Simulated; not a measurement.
# Si: Tl on a Si site, part 4 of 4

Aim: make a Tl on a Si site in a supercell of 32 atoms of Si, relax it, in the charges 0, -1, and find its formation energy, moment and surroundings.

DFT PBE, scalar-relativistic, plane waves, PAW. Earlier steps stand in the parts before.

### Step 12. Relaxing the defect, charge -1

The start is the relaxed geometry of the nearest charge, nudged a little.

Input file input.yaml:

```yaml
crystal:
  lattice:
    - [5.4700937624, -5.4700937624, 5.4700937624]
    - [-5.4700937624, 5.4700937624, 5.4700937624]
    - [-5.4700937624, -5.4700937624, -5.4700937624]
  atoms:
    - { symbol: Tl, position: [0.2545539861, -2.46023e-05, -7.75912e-05] }
    - { symbol: Si, position: [0.5034520499, -0.0005397484, 0.7480959735] }
    - { symbol: Si, position: [0.750228131, -0.0005067174, 0.4998496048] }
    - { symbol: Si, position: [-0.001521526, 0.2529467898, -8.76745e-05] }
    - { symbol: Si, position: [0.2501941001, 0.2525681107, 0.7480833816] }
    - { symbol: Si, position: [-0.0014729045, -0.000412681, 0.2530951889] }
    - { symbol: Si, position: [0.750308072, 0.4994979858, -0.0001056991] }
    - { symbol: Si, position: [0.502148329, 0.251327744, 0.5047621633] }
    - { symbol: Si, position: [0.7553564807, 0.2511650011, 0.2515645373] }
    - { symbol: Si, position: [-0.0029009943, 0.4944647007, 0.7466782551] }
    - { symbol: Si, position: [0.5036393924, 0.7476752919, -0.000139609] }
    - { symbol: Si, position: [0.2502241401, 0.499472764, 0.4998750504] }
    - { symbol: Si, position: [0.7453078377, 0.7463766171, 0.7466779237] }
    - { symbol: Si, position: [0.5020465969, 0.5044339039, 0.2516128505] }
    - { symbol: Si, position: [-0.0027793116, 0.7464157664, 0.4949111922] }
    - { symbol: Si, position: [0.2502359377, 0.7476675811, 0.252951242] }
    - { symbol: Si, position: [0.2517093089, -0.0009366372, 0.269789251] }
    - { symbol: Si, position: [0.516044281, -0.0003705507, 0.001461514] }
    - { symbol: Si, position: [0.7522938456, -0.0003675798, 0.748448443] }
    - { symbol: Si, position: [0.0038332126, 0.2509887382, 0.2512910731] }
    - { symbol: Si, position: [0.248879643, 0.2676455261, 7.77982e-05] }
    - { symbol: Si, position: [-0.0012664696, -0.000540532, 0.5018355745] }
    - { symbol: Si, position: [0.7483267978, 0.4974204323, 0.246497572] }
    - { symbol: Si, position: [0.501673684, 0.2508657757, 0.7532466117] }
    - { symbol: Si, position: [0.7483052668, 0.2459931916, 0.4977550957] }
    - { symbol: Si, position: [-0.001288018, 0.5015383889, -0.0001785185] }
    - { symbol: Si, position: [0.5017502338, 0.7529417441, 0.2512815757] }
    - { symbol: Si, position: [0.2503088459, 0.5014630583, 0.7484426764] }
    - { symbol: Si, position: [0.752336, 0.7479540806, -8.49001e-05] }
    - { symbol: Si, position: [0.4967500385, 0.4975458543, 0.4978835683] }
    - { symbol: Si, position: [-0.01773413, 0.7257072671, 0.7263451332] }
    - { symbol: Si, position: [0.2503010141, 0.7480226441, 0.5018606014] }
  host:
    lattice:
      - [0.0, 2.7350468812, 2.7350468812]
      - [2.7350468812, 0.0, 2.7350468812]
      - [2.7350468812, 2.7350468812, 0.0]
    atoms:
      - { symbol: Si, position: [0.75, 0.75, 0.75] }
      - { symbol: Si, position: [0.5, 0.5, 0.5] }
total_charge: -1
basis:
  ecutwfc: 420
  xc_grid: 2
kpoints:
  mp_grid: { grid: [3, 3, 3], shift: [0.0, 0.0, 0.0] }
hamiltonian:
  xc: pbe
scf:
  occupations: { method: gaussian, width: 0.01 }
output:
  forces: true
  stress: false
  eigenvalues: true
  charged_corrections:
    defect_position: [0.25, 0.0, 0.0]
    epsilon: [[12.9823, 0.0, 0.0], [0.0, 12.9823, 0.0], [0.0, 0.0, 12.9823]]
relax:
  adjacent_minimum: "off"
  f_tol: 0.025
  max_steps: 45
```

The run is started by

```sh
> dft run input.yaml --threads 4 --pin off --max-ram 8192MiB --backend cpu --events-out ev --progress --plain --runs-dir out
```

Log (excerpt; [...] marks lines left out):

```text
Warning: RAYON_NUM_THREADS=4 ignored (pool sized by the plan → 4); use --threads N
[...]
Pseudopotentials: kind: paw
Pseudopotential: Tl, paw, valence charge 13, recommended cutoff 420 eV (normal), Tl.paw
Pseudopotential: Si, paw, valence charge 4, recommended cutoff 420 eV (normal), Si.paw
Functional definition: PBE
[...]
Crystal: 32 atoms, lattice volume = 654.703 Å³
[...]
Fermi energy:    6.757305 eV
[...]
--- Forces (eV/Å), atoms counted from 1 ---
  atom   1  Tl    -0.00043345    -0.00137069     0.00142487
  atom   2  Si    -0.00108485    -0.00067367    -0.00085633
  atom   3  Si    -0.00001433    -0.00081539     0.00106544
  atom   4  Si     0.00118222    -0.00157198     0.00001689
  atom   5  Si    -0.00110283     0.00030047    -0.00187261
  atom   6  Si     0.00068919    -0.00038372     0.00137892
  atom   7  Si     0.00001388    -0.00092075     0.00120855
  atom   8  Si     0.00047399    -0.00001700    -0.00107510
[...]
```

### Step 13. The log goes on: Tl on a Si site (a), charge -1, atoms relaxed at the host's cell

The log, continued (excerpt; [...] marks lines left out):

```text
  atom  28  Si     0.00046179     0.00039008    -0.00062301
  atom  29  Si    -0.00003569     0.00030604     0.00009328
  atom  30  Si     0.00038893     0.00011554    -0.00029051
  atom  31  Si    -0.00045200     0.00175621    -0.00219050
  atom  32  Si     0.00021434     0.00007648     0.00023581
[...]
--- Charged-cell corrections in eV (Makov–Payne, q = -1.000 e, ε = 12.982) ---
[...]
    - { symbol: Si, position: [0.2503845628977376, 0.5013664618624489, 0.7482758035087127] }
    - { symbol: Si, position: [0.7523934119689762, 0.7477797833570523, -0.00017772507479517276] }
    - { symbol: Si, position: [0.49679724906743294, 0.4973727373781501, 0.4978432930557533] }
    - { symbol: Si, position: [-0.018082414317669264, 0.7308153046504238, 0.7312837482448205] }
    - { symbol: Si, position: [0.25036204439719695, 0.7477766016813547, 0.5018399288759048] }
```

Run time: 2.1 min. Hardware: 4 threads of Intel Xeon at 2.70GHz, shared host; peak memory 2 GiB.

The steps of the relaxation:

| step | energy from step 1 (eV/cell) | largest force component (eV/Å) |
| --- | --- | --- |
| 1 | 0.0000 | 0.7883 |
| 2 | -0.0579 | 0.1362 |
| 3 | -0.0620 | 0.0036 |
| 4 | -0.0620 | 0.0036 |

Step 1 is the start. Step 4 solves the same geometry again.

The atom that moved most is Si31, by 0.06 Å.

### Step 14. Formation energy and levels

| charge | E(defect cell) - E(host) (eV) | image and alignment correction (eV) | over the neutral state, Fermi level at the valence top (eV) | formation energy (eV) | moment over the host's (μB) | largest move (Å) | neighbours |
| --- | --- | --- | --- | --- | --- | --- | --- |
| 0 | -10806.335 | 0.000 | 0.000 | 2.01 | 0.00 | 0.19 | 2 Si at 2.55 Å, 2 Si at 2.56 Å |
| -1 | -10799.851 | -0.197 | 0.282 | 2.29 | 0.00 | 0.17 | 4 Si at 2.54 Å |

Atoms are taken from and returned to the elements' standard states: Si -635.809 eV, Tl -11444.151 eV an atom at this level. Charged cells are corrected for image charges with the static dielectric tensor and aligned with the host's potential at far atoms (dft place-levels); the valence top of the host lies at 6.005 eV on the runs' scale, and no band-filling term is added.

| Fermi level (eV) | charge 0 | charge -1 |
| --- | --- | --- |
| 0.00 | 2.01 | 2.29 |
| 0.15 | 2.01 | 2.14 |
| 0.30 | 2.01 | 1.98 |
| 0.46 | 2.01 | 1.83 |
| 0.61 | 2.01 | 1.68 |

### Step 15. Results

What follows sums up all 4 parts. Changes of volume or cell count from the first structure of part 1.

| quantity | value |
| --- | --- |
| relaxed cell (conventional) | a = 5.470 Å, b = 5.470 Å, c = 5.470 Å, α = 90.00°, β = 90.00°, γ = 90.00° |
| space group (0.01 Å) | Fd-3m (No. 227) |
| volume | 20.46 Å³/atom |
| host gap | 0.61 eV |
| formation energy, neutral | 2.01 eV |
| moment, neutral | 0.00 μB |
| nearest atoms after relaxation, one image of each, neutral | 2 Si at 2.55 Å, 2 Si at 2.56 Å |
| level (0/-1) above the valence top | 0.28 eV |
| step 4, run with spin_polarized true, initial_magnetization 7 (against step 3) | converged |

Relaxation raised the volume by 1.5 %. The neutral defect costs 2.01 eV against the elements. The neutral defect adds no moment in this cell, where a carrier can spread over band states. Among the charges computed the stable one is 0 at the valence top, changing to -1 at 0.28 eV, in a gap of 0.61 eV. The alignment term, up to 0.38 eV here, is marked as doubtful by the program in a cell of this size. Levels are placed in the host's Kohn-Sham gap, which is usually too small at this level and squeezes them. A cell of 32 sites leaves finite-size errors of tenths of an eV, or more where the defect fills or empties host bands. Other minima may exist. Where the defect's electrons or holes spill into a band, band filling in so small a cell adds more. Starting moments were lost in some runs. Spin-orbit coupling is left out, which matters for the bands of Tl.
